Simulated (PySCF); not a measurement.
# O3Si3: levels of theory, part 4 of 4

The task, for O3Si3: compare levels of theory; the runs are relaxation and vibrations and intensities.

PySCF 2.14.0; relaxation, pbe, def2-tzvp, and further levels as typed in the inputs. The steps go on from the part before.

## (5) Vibrations and intensities: vibrations and intensities, b3lyp, def2-tzvp

It takes the final geometry of step 4.

Input file run.py:

```python
from pyscf import gto, dft
from pyscf.hessian import thermo
import numpy as np
mol = gto.M(atom="mol.xyz", basis="def2-tzvp", verbose=4)
mf = dft.RKS(mol, xc="b3lyp").density_fit().run(conv_tol=1e-9)
mol.verbose = 0; x = mol.atom_coords(); n = x.size; h = np.zeros((n, n + 3))
def point(d):  # for finite differences of the forces
    m = mol.set_geom_(x + d.reshape(-1, 3), unit="Bohr", inplace=False); s = dft.RKS(m, xc="b3lyp").density_fit()
    s.grids.level = 4
    s.run(mf.make_rdm1(), conv_tol=1e-10); g = s.nuc_grad_method(); g.grid_response = True
    return np.append(g.kernel(), s.dip_moment(unit="AU", verbose=0))
for k in range(n): d = np.zeros(n); d[k] = 0.01; h[k] = (point(d) - point(-d)) / 0.02
H = (h[:, :n] + h[:, :n].T) / 2
f = thermo.harmonic_analysis(mol, H.reshape(mol.natm, 3, mol.natm, 3).transpose(0, 2, 1, 3))
print("harmonic vibrations: frequency (1/cm), infrared intensity (km/mol)")
for w, q in zip(f["freq_wavenumber"], f["norm_mode"]): t = q.ravel() @ h[:, n:]; print(f"  {w.real - w.imag:9.2f} {974.88 * t @ t:9.2f}")
```

Command:

```
$ python run.py
```

Output:

```text
[INPUT] num. atoms = 6
[INPUT] num. electrons = 66
[INPUT] charge = 0
[INPUT] spin (= nelec alpha-beta = 2S) = 0
[INPUT] symmetry False subgroup None
[INPUT] Mole.unit = angstrom
[INPUT] Symbol           X                Y                Z      unit          X                Y                Z       unit  Magmom
[INPUT]  1 Si     1.790870310000   0.001049020000  -0.027347190000 AA    3.384254410515   0.001982360499  -0.051678699376 Bohr   0.0
[INPUT]  2 O      0.724543940000   1.290692250000  -0.015719050000 AA    1.369189611813   2.439054863599  -0.029704699438 Bohr   0.0
[INPUT]  3 Si    -0.930426690000   1.536966700000   0.002343800000 AA   -1.758251623086   2.904446125577   0.004429140091 Bohr   0.0
[INPUT]  4 O     -1.513912830000  -0.031354500000   0.014161960000 AA   -2.860880625165  -0.059251417773   0.026762225787 Bohr   0.0
[INPUT]  5 Si    -0.899683670000  -1.587876470000   0.010656810000 AA   -1.700155735044  -3.000651647941   0.020138452262 Bohr   0.0
[INPUT]  6 O      0.750201960000  -1.309381500000  -0.011161220000 AA    1.417676242512  -2.474372427572  -0.021091649016 Bohr   0.0

nuclear repulsion = 404.949365632128
number of shells = 72
number of NR pGTOs = 327
number of NR cGTOs = 204
basis = def2-tzvp
ecp = {}

******** <class 'pyscf.df.df_jk.DFRKS'> ********
method = DFRKS
initial guess = minao
damping factor = 0
level_shift factor = 0
DIIS = <class 'pyscf.scf.diis.CDIIS'>
diis_start_cycle = 1
diis_space = 8
diis_damp = 0
SCF conv_tol = 1e-09
SCF conv_tol_grad = None
SCF max_cycles = 50
direct_scf = False
XC library pyscf.dft.libxc version 7.0.0
    S. Lehtola, C. Steigemann, M. J.T. Oliveira, and M. A.L. Marques.,  SoftwareX 7, 1–5 (2018)
XC functionals = b3lyp
    P. J. Stephens, F. J. Devlin, C. F. Chabalowski, and M. J. Frisch.,  J. Phys. Chem. 98, 11623 (1994)
radial grids:
    Treutler-Ahlrichs [JCP 102, 346 (1995); DOI:10.1063/1.469408] (M4) radial grids

becke partition: Becke, JCP 88, 2547 (1988); DOI:10.1063/1.454033
pruning grids: <function nwchem_prune at 0x7be9cbb79bc0>
grids dens level: 3
symmetrized grids: False
atomic radii adjust function: <function treutler_atomic_radii_adjust at 0x7be9cbb7a8e0>
small_rho_cutoff = 0
Set gradient conv threshold to 3.16228e-05
Initial guess from minao.
tot grids = 99792
******** <class 'pyscf.df.df.DF'> ********
auxbasis = def2-tzvp-jkfit
init E= -1095.11499968996
  HOMO = -0.258384243632274  LUMO = -0.100715050249014  gap/eV = 4.29040
cycle= 1 E= -1094.1629872543  delta_E= 0.952  |g|= 1.46  |ddm|= 2.33
  HOMO = -0.117683789211868  LUMO = -0.0458031809111327  gap/eV = 1.95597
cycle= 2 E= -1092.77811580979  delta_E= 1.38  |g|= 2.95  |ddm|= 2.12
  HOMO = -0.260845575565751  LUMO = -0.0954487150198066  gap/eV = 4.50068
cycle= 3 E= -1094.5279312289  delta_E= -1.75  |g|= 0.157  |ddm|= 1.61
  HOMO = -0.251061041103541  LUMO = -0.079282034574424  gap/eV = 4.67434
cycle= 4 E= -1094.5336533886  delta_E= -0.00572  |g|= 0.0526  |ddm|= 0.21
  HOMO = -0.253465157626465  LUMO = -0.0828234410465737  gap/eV = 4.64340
cycle= 5 E= -1094.53424456397  delta_E= -0.000591  |g|= 0.00552  |ddm|= 0.0459
  HOMO = -0.253397893937438  LUMO = -0.0828605300405104  gap/eV = 4.64056
cycle= 6 E= -1094.53425193773  delta_E= -7.37e-06  |g|= 0.000564  |ddm|= 0.0046
  HOMO = -0.25346007940433  LUMO = -0.0828880236393775  gap/eV = 4.64150
cycle= 7 E= -1094.53425195097  delta_E= -1.32e-08  |g|= 0.000559  |ddm|= 0.000788
  HOMO = -0.253455481685269  LUMO = -0.0828886849242605  gap/eV = 4.64136
cycle= 8 E= -1094.53425200515  delta_E= -5.42e-08  |g|= 0.000114  |ddm|= 0.000288
  HOMO = -0.253453404163576  LUMO = -0.0828874173804493  gap/eV = 4.64134
cycle= 9 E= -1094.53425200752  delta_E= -2.37e-09  |g|= 1.19e-05  |ddm|= 7.27e-05
  HOMO = -0.253453284048221  LUMO = -0.0828875466695788  gap/eV = 4.64133
cycle= 10 E= -1094.53425200754  delta_E= -1.93e-11  |g|= 6.18e-06  |ddm|= 1.42e-05
  HOMO = -0.253453152372811  LUMO = -0.0828874093291122  gap/eV = 4.64133
Extra cycle  E= -1094.53425200753  delta_E= 7.5e-12  |g|= 7.92e-06  |ddm|= 1.45e-05
converged SCF energy = -1094.53425200753
harmonic vibrations: frequency (1/cm), infrared intensity (km/mol)
     107.97      0.00
     108.20      0.00
     213.65      0.71
     310.53     19.82
     310.70     19.80
     528.73      0.00
     586.45      0.00
     618.26     24.51
     618.47     24.66
     748.29      0.00
     969.19    776.76
     969.31    776.78
```

Wall time 13 min (2 threads of Intel Xeon Platinum 8259CL at 2.50GHz (Skylake/Cascade Lake), shared host).

Harmonic frequencies from the force constants, with isotope-averaged masses (PySCF's default) and rigid motions projected out (i: imaginary):

```tsv
mode	cm⁻¹	IR (km/mol)
1	108	0.0
2	108	0.0
3	214	0.7
4	311	19.8
5	311	19.8
6	529	0.0
7	586	0.0
8	618	24.5
9	618	24.7
10	748	0.0
11	969	776.8
12	969	776.8
```

## (6) Results

The summary covers parts 1 to 4.

| quantity | value |
| --- | --- |
| harmonic frequencies (step 3) | 84 to 929 cm⁻¹ |
| zero-point energy (step 3) | 0.358 eV |
| harmonic frequencies (step 5) | 108 to 969 cm⁻¹ |
| zero-point energy (step 5) | 0.378 eV |

**Reading.** In step 3 all modes are real: a minimum. In step 5 all modes are real: a minimum.
